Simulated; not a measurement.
# Cyclohexanone (C₆H₁₀O): one molecule under many settings

Aim: run cyclohexanone (C₆H₁₀O) under a spread of inputs, and see what each costs and gives.

Computed with an electronic-structure code, Gaussian basis. Level: the settings change from run to run.

## 1. The relaxed structure

An earlier PBE0-D4 in a triple-zeta def2 set relaxation fixed the geometry.

SMILES `O=C1CCCCC1`, 17 atoms, charge 0, spin multiplicity 1.

Atoms are counted from 1 here; the program's logs count them from 0.

Bond lengths: O1–C2 1.206 Å, C2–C3 1.510 Å, C2–C7 1.510 Å, C3–C4 1.529 Å, C3–H8 1.091 Å, C3–H9 1.098 Å, C4–C5 1.521 Å, C4–H10 1.093 Å, C4–H11 1.096 Å, C5–C6 1.521 Å, C5–H12 1.094 Å, C5–H13 1.097 Å, C6–C7 1.529 Å, C6–H14 1.093 Å, C6–H15 1.096 Å, C7–H16 1.091 Å, C7–H17 1.098 Å. Angles: O1–C2–C3 122.5°, O1–C2–C7 122.5°, C3–C2–C7 115.1°, C2–C3–C4 111.6°, C2–C3–H8 108.6°, C2–C3–H9 107.2°, C4–C3–H8 112.3°, C4–C3–H9 109.0°, H8–C3–H9 107.8°, C3–C4–C5 111.5°, C3–C4–H10 109.7°, C3–C4–H11 109.0°, C5–C4–H10 110.7°, C5–C4–H11 109.3°, H10–C4–H11 106.5°, C4–C5–C6 111.1°, C4–C5–H12 110.1°, C4–C5–H13 109.4° and more.

## 2. PBE0/6-31G*

Options: charge +1, multiplicity 2, density fitting with cc-pVTZ-jkfit, finite nuclei, high accuracy.

in.yaml

```yaml
crystal:
  periodic: [false, false, false]
  atoms:
    - {symbol: O, position_ang: [-0.690573, -1.982055, 1.700219]}
    - {symbol: C, position_ang: [-0.267304, -1.000348, 1.141170]}
    - {symbol: C, position_ang: [1.077073, -0.975153, 0.455043]}
    - {symbol: C, position_ang: [0.975733, -0.414863, -0.964158]}
    - {symbol: C, position_ang: [0.268943, 0.931899, -0.982484]}
    - {symbol: C, position_ang: [-1.114325, 0.831538, -0.357858]}
    - {symbol: C, position_ang: [-1.046007, 0.290945, 1.070925]}
    - {symbol: H, position_ang: [1.496510, -1.981791, 0.474311]}
    - {symbol: H, position_ang: [1.733739, -0.325939, 1.049200]}
    - {symbol: H, position_ang: [1.975262, -0.333608, -1.399576]}
    - {symbol: H, position_ang: [0.420321, -1.123221, -1.589616]}
    - {symbol: H, position_ang: [0.192138, 1.302264, -2.008622]}
    - {symbol: H, position_ang: [0.867441, 1.666081, -0.428615]}
    - {symbol: H, position_ang: [-1.611389, 1.805280, -0.359135]}
    - {symbol: H, position_ang: [-1.737044, 0.163315, -0.963789]}
    - {symbol: H, position_ang: [-2.035329, 0.124419, 1.498860]}
    - {symbol: H, position_ang: [-0.524289, 1.020637, 1.704227]}
basis:
  gaussian: {orbitals: "6-31G*", fitting: {mean_field: cc-pVTZ-jkfit}, nuclear_model: gaussian}
total_charge: 1
magnetization: {spin_polarized: true, initial_magnetization: 1}
hamiltonian: {xc: {name: PBE0}}
accuracy: high
output: {forces: true}
```

Command:

```sh
dft run in.yaml --threads 2 --pin off --events-out ev --progress --plain --max-ram 32768MiB --backend cpu
```

The log of the run, shortened:

```text
Functional definition: PBE0
  name "PBE0"
  cite "Adamo & Barone, J. Chem. Phys. 110, 6158 (1999) doi:10.1063/1.478522"
  cite "Perdew, Burke & Ernzerhof, Phys. Rev. Lett. 77, 3865 (1996) doi:10.1103/PhysRevLett.77.3865"
  parent pbe
[...]
853 factors; integrals over basis functions are off by at most 1.3e-1 eV
[...]
mean field -8413.82527476 eV, -309.2023757517 hartree, gradient 5.5e-8 eV, S^2 0.756506; 0 other end points of the search recorded, 0 dependent functions left out
[...]
reference -8413.82527670 eV, -309.2023758233 hartree; 27, 26 occupied and 98, 99 virtual orbitals, 853 factors
Total energy: -8413.82527670 eV, -309.2023758233 hartree
Atom 0 at    -0.690573    -1.982055     1.700219 Å, force     0.194110     0.475344    -0.308100 eV/Å
Atom 1 at    -0.267304    -1.000348     1.141170 Å, force    -0.068478    -0.269904     0.318691 eV/Å
Atom 2 at     1.077073    -0.975153     0.455043 Å, force     1.222997    -0.444638    -0.545008 eV/Å
Atom 3 at     0.975733    -0.414863    -0.964158 Å, force    -0.949697    -0.038865    -0.049428 eV/Å
Atom 4 at     0.268943     0.931899    -0.982484 Å, force     0.231869     0.387657     0.002555 eV/Å
Atom 5 at    -1.114325     0.831538    -0.357858 Å, force     0.317448    -0.794553    -0.416998 eV/Å
Atom 6 at    -1.046007     0.290945     1.070925 Å, force    -1.063819     0.919123     0.118339 eV/Å
Atom 7 at     1.496510    -1.981791     0.474311 Å, force    -0.003588    -0.093870     0.039512 eV/Å
Atom 8 at     1.733739    -0.325939     1.049200 Å, force    -0.201615     0.066204     0.293885 eV/Å
Atom 9 at     1.975262    -0.333608    -1.399576 Å, force     0.236638    -0.059820     0.189074 eV/Å
Atom 10 at     0.420321    -1.123221    -1.589616 Å, force     0.086467    -0.096843    -0.079404 eV/Å
Atom 11 at     0.192138     1.302264    -2.008622 Å, force    -0.022382    -0.027965    -0.019698 eV/Å
Atom 12 at     0.867441     1.666081    -0.428615 Å, force     0.040094     0.080138    -0.026524 eV/Å
Atom 13 at    -1.611389     1.805280    -0.359135 Å, force    -0.065444     0.120349     0.276704 eV/Å
Atom 14 at    -1.737044     0.163315    -0.963789 Å, force    -0.145841     0.041725    -0.011995 eV/Å
Atom 15 at    -2.035329     0.124419     1.498860 Å, force    -0.060465    -0.059949     0.056016 eV/Å
Atom 16 at    -0.524289     1.020637     1.704227 Å, force     0.251707    -0.204134     0.162379 eV/Å
Dipole moment:     0.100566     0.100010     0.141072 e Å
```

It took 9.5 s on 2 threads of AMD EPYC 7R13, shared host.

Largest force 1.411 eV/Å, ⟨S²⟩ 0.757.

## 3. rPW86-PBE/cc-pVDZ

This run has finite nuclei.

Edit in.yaml of step 2 so:

```diff
@@ -21,7 +21,4 @@
 basis:
-  gaussian: {orbitals: "6-31G*", fitting: {mean_field: cc-pVTZ-jkfit}, nuclear_model: gaussian}
-total_charge: 1
-magnetization: {spin_polarized: true, initial_magnetization: 1}
-hamiltonian: {xc: {name: PBE0}}
-accuracy: high
+  gaussian: {orbitals: cc-pVDZ, nuclear_model: gaussian}
+hamiltonian: {xc: {name: rPW86-PBE}}
 output: {forces: true}
```

The command is unchanged.

The log of the run, shortened:

```text
Functional definition: rPW86-PBE
  name "rPW86-PBE"
  cite "Murray, Lee & Langreth, J. Chem. Theory Comput. 5, 2754 (2009) doi:10.1021/ct900365q"
  cite "Perdew, Burke & Ernzerhof, Phys. Rev. Lett. 77, 3865 (1996) doi:10.1103/PhysRevLett.77.3865"
  parent pbe
[...]
1795 factors; their error is unknown
[...]
mean field -8451.06409461 eV, -310.5708771398 hartree, gradient 4.5e-5 eV, S^2 0.000000; 0 other end points of the search recorded, 0 dependent functions left out
[...]
reference -8451.06419995 eV, -310.5708810111 hartree; 27, 27 occupied and 121, 121 virtual orbitals, 1795 factors
Total energy: -8451.06419995 eV, -310.5708810111 hartree
Atom 0 at    -0.690573    -1.982055     1.700219 Å, force    -0.654537    -1.515048     0.858172 eV/Å
Atom 1 at    -0.267304    -1.000348     1.141170 Å, force     0.369859     0.814622    -0.399758 eV/Å
[...]
Atom 7 at     1.496510    -1.981791     0.474311 Å, force     0.193681    -0.441425     0.030310 eV/Å
Atom 8 at     1.733739    -0.325939     1.049200 Å, force     0.310349     0.280304     0.248941 eV/Å
Atom 9 at     1.975262    -0.333608    -1.399576 Å, force     0.439585     0.025793    -0.224800 eV/Å
Atom 10 at     0.420321    -1.123221    -1.589616 Å, force    -0.237806    -0.320225    -0.287518 eV/Å
Atom 11 at     0.192138     1.302264    -2.008622 Å, force    -0.020335     0.184445    -0.449299 eV/Å
Atom 12 at     0.867441     1.666081    -0.428615 Å, force     0.269388     0.338217     0.233361 eV/Å
Atom 13 at    -1.611389     1.805280    -0.359135 Å, force    -0.240266     0.431242    -0.027584 eV/Å
Atom 14 at    -1.737044     0.163315    -0.963789 Å, force    -0.288575    -0.289919    -0.272769 eV/Å
Atom 15 at    -2.035329     0.124419     1.498860 Å, force    -0.428838    -0.070190     0.210902 eV/Å
Atom 16 at    -0.524289     1.020637     1.704227 Å, force     0.211752     0.339104     0.277539 eV/Å
Dipole moment:     0.187389     0.460087    -0.299856 e Å
```

It took 7 s on 2 threads of AMD EPYC 7R13, shared host.

Largest force 1.860 eV/Å, dipole 2.79 D.

## 4. PBE-QIDH/def2-TZVPD

Options: high accuracy.

Edit in.yaml of step 3 so:

```diff
@@ -21,4 +21,4 @@
 basis:
-  gaussian: {orbitals: cc-pVDZ, nuclear_model: gaussian}
-hamiltonian: {xc: {name: rPW86-PBE}}
-output: {forces: true}
+  gaussian: {orbitals: def2-TZVPD}
+hamiltonian: {xc: {name: PBE-QIDH}}
+accuracy: high
```

Command:

```sh
dft run in.yaml --threads 2 --pin off --events-out ev --progress --plain --max-ram 32768MiB --backend cuda --devices 0, --max-vram 18GiB
```

The log of the run, shortened:

```text
Functional definition: PBE-QIDH
  name "PBE-QIDH"
  cite "Brémond, Sancho-García, Pérez-Jiménez & Adamo, J. Chem. Phys. 141, 031101 (2014) doi:10.1063/1.4890314"
  cite "Perdew, Burke & Ernzerhof, Phys. Rev. Lett. 77, 3865 (1996) doi:10.1103/PhysRevLett.77.3865"
[...]
5777 factors; integrals over basis functions are off by at most 4.0e-9 eV
[...]
mean field -8412.00175172 eV, -309.1353625161 hartree, gradient 8.5e-8 eV, S^2 0.000000; 0 other end points of the search recorded, 0 dependent functions left out
7 core orbitals not correlated: weight in the atoms' cores, before any rotation towards them, 1.000 or more for the frozen orbitals, at most 0.000 for the correlated occupied ones
reference -8412.00175340 eV, -309.1353625779 hartree; 20, 20 occupied and 325, 325 virtual orbitals, 5777 factors
second order -37.30984758 eV of doubles, -0.00000000 eV of singles
Total energy: -8424.43836926 eV, -309.5923997810 hartree
```

It took 10 s on 1 × H100 (card shared with other runs) with 2 threads of AMD EPYC 7R13, shared host; peak host memory 3.9 GiB.

## 5. wB97M-V/ANO-RCC-VTZP

Options: the search for lower states set to light.

Edit in.yaml of step 4 so:

```diff
@@ -21,4 +21,5 @@
 basis:
-  gaussian: {orbitals: def2-TZVPD}
-hamiltonian: {xc: {name: PBE-QIDH}}
-accuracy: high
+  gaussian: {orbitals: ANO-RCC-VTZP}
+hamiltonian: {xc: {name: wB97M-V}}
+scf: {lower_state_search: light}
+output: {forces: true}
```

Same command.

The log of the run:

```text
Functional definition: wB97M-V
  name "wB97M-V"
  cite "Mardirossian & Head-Gordon, J. Chem. Phys. 144, 214110 (2016) doi:10.1063/1.4952647"
  cite "Becke, J. Chem. Phys. 107, 8554 (1997) doi:10.1063/1.475007"
  cite "Vydrov & Van Voorhis, J. Chem. Phys. 133, 244103 (2010) doi:10.1063/1.3521275"
  # Of w^i u^j: cxij and so on, Table III.
  parameter omega = 0.3/bohr
  parameter cx = 0.15
  parameter cx01 = 1.007
  parameter cx10 = 0.259
  parameter css00 = 0.443
  parameter css04 = -1.437
  parameter css10 = -4.535
  parameter css20 = -3.390
  parameter css43 = 4.278
  parameter cos00 = 1.000
  parameter cos10 = 1.358
  parameter cos20 = 2.924
  parameter cos21 = -8.812
  parameter cos60 = -1.390
  parameter cos61 = 9.142
  parameter b = 6.0
  parameter c = 0.01
  gx(w, u) = 1 - cx + cx01*u + cx10*w
  gss(w, u) = css00 + css04*u^4 + css10*w + css20*w^2 + css43*w^4*u^3
  gos(w, u) = cos00 + cos10*w + (cos20 + cos21*u)*w^2 + (cos60 + cos61*u)*w^6
  exchange = spin_sum(e_x_unif_sr(omega)*gx(b97_w, b97_u_x)) + cx*exact_x_sr(omega) + exact_x_lr(omega)
  correlation = spin_sum(e_c_pw_mod_same_spin*gss(b97_w, b97_u_same))
      + integral(e_c_pw_mod_opposite_spin*gos(b97_w_opposite, b97_u_opposite)) + vv10(b, c)
2060 factors; their error is unknown
620 factors; integrals over basis functions are off by at most 2.5e-6 eV
mean field evaluation 1: about -8428.5545 eV, gradient 6.0e1 eV
mean field evaluation 2: about -8430.6483 eV, gradient 5.5e1 eV
mean field evaluation 4: about -8436.0959 eV, gradient 4.0e0 eV
mean field evaluation 8: about -8436.1339 eV, gradient 7.2e-2 eV
mean field evaluation 16: about -8436.0865 eV, gradient 1.2e-4 eV
mean field -8436.08654350 eV, -310.0204622888 hartree, gradient 6.1e-5 eV, S^2 0.000000; 0 other end points of the search recorded, 0 dependent functions left out
the calculation of the forces begins
reference -8436.08664118 eV, -310.0204658784 hartree; 27, 27 occupied and 323, 323 virtual orbitals, 2060 factors
Total energy: -8436.08664118 eV, -310.0204658784 hartree
Relativity: scalar
Atom 0 at    -0.690573    -1.982055     1.700219 Å, force    -0.049035    -0.115334     0.068000 eV/Å
Atom 1 at    -0.267304    -1.000348     1.141170 Å, force     0.014811     0.051149    -0.054168 eV/Å
Atom 2 at     1.077073    -0.975153     0.455043 Å, force     0.219569    -0.080886     0.108389 eV/Å
Atom 3 at     0.975733    -0.414863    -0.964158 Å, force     0.081516    -0.132776    -0.192059 eV/Å
Atom 4 at     0.268943     0.931899    -0.982484 Å, force     0.100449     0.217093    -0.099848 eV/Å
Atom 5 at    -1.114325     0.831538    -0.357858 Å, force    -0.219068     0.046447    -0.104847 eV/Å
Atom 6 at    -1.046007     0.290945     1.070925 Å, force    -0.108766     0.114944     0.203593 eV/Å
Atom 7 at     1.496510    -1.981791     0.474311 Å, force    -0.039759     0.090330    -0.004648 eV/Å
Atom 8 at     1.733739    -0.325939     1.049200 Å, force    -0.060557    -0.048083    -0.042080 eV/Å
Atom 9 at     1.975262    -0.333608    -1.399576 Å, force    -0.095919    -0.007245     0.046000 eV/Å
Atom 10 at     0.420321    -1.123221    -1.589616 Å, force     0.034901     0.058644     0.050874 eV/Å
Atom 11 at     0.192138     1.302264    -2.008622 Å, force     0.007038    -0.034823     0.095820 eV/Å
Atom 12 at     0.867441     1.666081    -0.428615 Å, force    -0.045729    -0.061199    -0.031821 eV/Å
Atom 13 at    -1.611389     1.805280    -0.359135 Å, force     0.049854    -0.094154     0.003714 eV/Å
Atom 14 at    -1.737044     0.163315    -0.963789 Å, force     0.055522     0.046376     0.044911 eV/Å
Atom 15 at    -2.035329     0.124419     1.498860 Å, force     0.088405     0.013897    -0.041821 eV/Å
Atom 16 at    -0.524289     1.020637     1.704227 Å, force    -0.033232    -0.064379    -0.050008 eV/Å
Dipole moment:     0.227595     0.560996    -0.368701 e Å
```

Run time: 13 s. Hardware: 1 × H100 (card shared with other runs) with 2 threads of AMD EPYC 7R13, shared host; peak host memory 1.5 GiB.

Largest force 0.259 eV/Å, dipole 3.40 D.

## 6. r2SCAN0/ANO-RCC-VTZP

Set apart from the defaults: atoms shaken by 0.08 Å.

in.yaml

```yaml
crystal:
  periodic: [false, false, false]
  atoms:
    - {symbol: O, position_ang: [-0.548061, -1.979156, 1.671185]}
    - {symbol: C, position_ang: [-0.182193, -1.000172, 1.140387]}
    - {symbol: C, position_ang: [1.205801, -0.908741, 0.516361]}
    - {symbol: C, position_ang: [1.073147, -0.481130, -0.890133]}
    - {symbol: C, position_ang: [0.308186, 0.791372, -0.944347]}
    - {symbol: C, position_ang: [-1.135191, 0.961790, -0.421561]}
    - {symbol: C, position_ang: [-1.099060, 0.307240, 1.150182]}
    - {symbol: H, position_ang: [1.520507, -1.947984, 0.474761]}
    - {symbol: H, position_ang: [1.804781, -0.328385, 1.042588]}
    - {symbol: H, position_ang: [1.899315, -0.459178, -1.309271]}
    - {symbol: H, position_ang: [0.396526, -1.153992, -1.563786]}
    - {symbol: H, position_ang: [0.295393, 1.151517, -2.093563]}
    - {symbol: H, position_ang: [0.782030, 1.640937, -0.326770]}
    - {symbol: H, position_ang: [-1.563357, 1.843611, -0.229608]}
    - {symbol: H, position_ang: [-1.780776, 0.017834, -0.952140]}
    - {symbol: H, position_ang: [-2.095536, 0.144048, 1.543332]}
    - {symbol: H, position_ang: [-0.565514, 1.100816, 1.728695]}
basis:
  gaussian: {orbitals: ANO-RCC-VTZP}
hamiltonian: {xc: {name: r2SCAN0}}
output: {forces: true}
```

The command is unchanged.

The log of the run, shortened:

```text
Functional definition: r2SCAN0
  name "r2SCAN0"
  cite "Bursch, Neugebauer, Ehlert & Grimme, J. Chem. Phys. 156, 134105 (2022) doi:10.1063/5.0086040"
  cite "Furness, Kaplan, Ning, Perdew & Sun, J. Phys. Chem. Lett. 11, 8208 (2020) doi:10.1021/acs.jpclett.0c02405"
  cite "Furness, Kaplan, Ning, Perdew & Sun, J. Phys. Chem. Lett. 11, 9248 (2020) doi:10.1021/acs.jpclett.0c03077"
  parent r2scan
[...]
2132 factors; their error is unknown
[...]
mean field -8431.13875644 eV, -309.8386344680 hartree, gradient 4.1e-5 eV, S^2 0.000000; 0 other end points of the search recorded, 0 dependent functions left out
[...]
reference -8431.13877530 eV, -309.8386351611 hartree; 27, 27 occupied and 323, 323 virtual orbitals, 2132 factors
Total energy: -8431.13877530 eV, -309.8386351611 hartree
Relativity: scalar
[...]
Atom 7 at     1.520507    -1.947984     0.474761 Å, force     0.488770     0.067062     0.658260 eV/Å
Atom 8 at     1.804781    -0.328385     1.042588 Å, force     2.815762     2.675061     2.371641 eV/Å
Atom 9 at     1.899315    -0.459178    -1.309271 Å, force     7.654829     0.729450    -4.079249 eV/Å
Atom 10 at     0.396526    -1.153992    -1.563786 Å, force     1.296884     0.330446     1.541855 eV/Å
Atom 11 at     0.295393     1.151517    -2.093563 Å, force     0.168976    -0.488801     2.595178 eV/Å
Atom 12 at     0.782030     1.640937    -0.326770 Å, force     0.267319    -1.178297    -1.198777 eV/Å
Atom 13 at    -1.563357     1.843611    -0.229608 Å, force    -1.446524     3.395493    -0.607097 eV/Å
Atom 14 at    -1.780776     0.017834    -0.952140 Å, force     1.046419     3.387203     1.012279 eV/Å
Atom 15 at    -2.095536     0.144048     1.543332 Å, force     0.164687    -0.242102     0.000985 eV/Å
Atom 16 at    -0.565514     1.100816     1.728695 Å, force    -0.402144    -0.764804    -0.132055 eV/Å
Dipole moment:     0.247009     0.506831    -0.293953 e Å
```

Wall time 8.5 s (1 × H100 (card shared with other runs) with 2 threads of AMD EPYC 7R13, shared host); peak host memory 1.3 GiB.

Largest force 10.353 eV/Å, dipole 3.05 D.

## 7. PBEsol/STO-3G

This run has charge +1, multiplicity 2, a point charge of 0.50 e beside it, the search for lower states set to light.

in.yaml

```yaml
crystal:
  periodic: [false, false, false]
  atoms:
    - {symbol: O, position_ang: [-0.690573, -1.982055, 1.700219]}
    - {symbol: C, position_ang: [-0.267304, -1.000348, 1.141170]}
    - {symbol: C, position_ang: [1.077073, -0.975153, 0.455043]}
    - {symbol: C, position_ang: [0.975733, -0.414863, -0.964158]}
    - {symbol: C, position_ang: [0.268943, 0.931899, -0.982484]}
    - {symbol: C, position_ang: [-1.114325, 0.831538, -0.357858]}
    - {symbol: C, position_ang: [-1.046007, 0.290945, 1.070925]}
    - {symbol: H, position_ang: [1.496510, -1.981791, 0.474311]}
    - {symbol: H, position_ang: [1.733739, -0.325939, 1.049200]}
    - {symbol: H, position_ang: [1.975262, -0.333608, -1.399576]}
    - {symbol: H, position_ang: [0.420321, -1.123221, -1.589616]}
    - {symbol: H, position_ang: [0.192138, 1.302264, -2.008622]}
    - {symbol: H, position_ang: [0.867441, 1.666081, -0.428615]}
    - {symbol: H, position_ang: [-1.611389, 1.805280, -0.359135]}
    - {symbol: H, position_ang: [-1.737044, 0.163315, -0.963789]}
    - {symbol: H, position_ang: [-2.035329, 0.124419, 1.498860]}
    - {symbol: H, position_ang: [-0.524289, 1.020637, 1.704227]}
basis:
  gaussian: {orbitals: STO-3G, point_charges: [{charge: 0.50, position_ang: [5.996, 0.608, 0.490]}]}
total_charge: 1
magnetization: {spin_polarized: true, initial_magnetization: 1}
hamiltonian: {xc: {name: PBEsol}}
scf: {lower_state_search: light}
output: {forces: true}
```

Command:

```sh
dft run in.yaml --threads 2 --pin off --events-out ev --progress --plain --max-ram 32768MiB --backend cpu
```

The log of the run, shortened:

```text
Functional definition: PBEsol
  name "PBEsol"
  cite "Perdew et al., Phys. Rev. Lett. 100, 136406 (2008) doi:10.1103/PhysRevLett.100.136406"
  cite "Perdew, Burke & Ernzerhof, Phys. Rev. Lett. 77, 3865 (1996) doi:10.1103/PhysRevLett.77.3865"
  parent pbesol
[...]
647 factors; integrals over basis functions are off by at most 5.1e-5 eV
[...]
mean field -8274.88393115 eV, -304.0963755521 hartree, gradient 3.3e-5 eV, S^2 0.753081; 3 other end points of the search recorded, 0 dependent functions left out
[...]
reference -8274.88395897 eV, -304.0963765744 hartree; 27, 26 occupied and 18, 19 virtual orbitals, 647 factors
Total energy: -8274.88395897 eV, -304.0963765744 hartree
Atom 0 at    -0.690573    -1.982055     1.700219 Å, force    -2.406891    -5.512211     3.088414 eV/Å
Atom 1 at    -0.267304    -1.000348     1.141170 Å, force     1.841603     4.204702    -2.297938 eV/Å
[...]
Atom 7 at     1.496510    -1.981791     0.474311 Å, force     0.251236    -0.829650    -0.014169 eV/Å
Atom 8 at     1.733739    -0.325939     1.049200 Å, force     0.204094     0.465038     0.586796 eV/Å
Atom 9 at     1.975262    -0.333608    -1.399576 Å, force     0.837205     0.112681    -0.109800 eV/Å
Atom 10 at     0.420321    -1.123221    -1.589616 Å, force    -0.192824    -0.460253    -0.364378 eV/Å
Atom 11 at     0.192138     1.302264    -2.008622 Å, force    -0.118849     0.091515    -0.585717 eV/Å
Atom 12 at     0.867441     1.666081    -0.428615 Å, force     0.255363     0.349292     0.227659 eV/Å
Atom 13 at    -1.611389     1.805280    -0.359135 Å, force    -0.316085     0.871786     0.254978 eV/Å
Atom 14 at    -1.737044     0.163315    -0.963789 Å, force    -0.474479    -0.297140    -0.302275 eV/Å
Atom 15 at    -2.035329     0.124419     1.498860 Å, force    -0.805738    -0.182989     0.303458 eV/Å
Atom 16 at    -0.524289     1.020637     1.704227 Å, force     0.537900     0.328202     0.529994 eV/Å
Dipole moment:    -0.033360    -0.041584     0.243258 e Å
```

Wall time 2.6 s (2 threads of AMD EPYC 7R13, shared host).

Largest force 6.761 eV/Å, ⟨S²⟩ 0.753.

(Continued in part 2 of 2.)
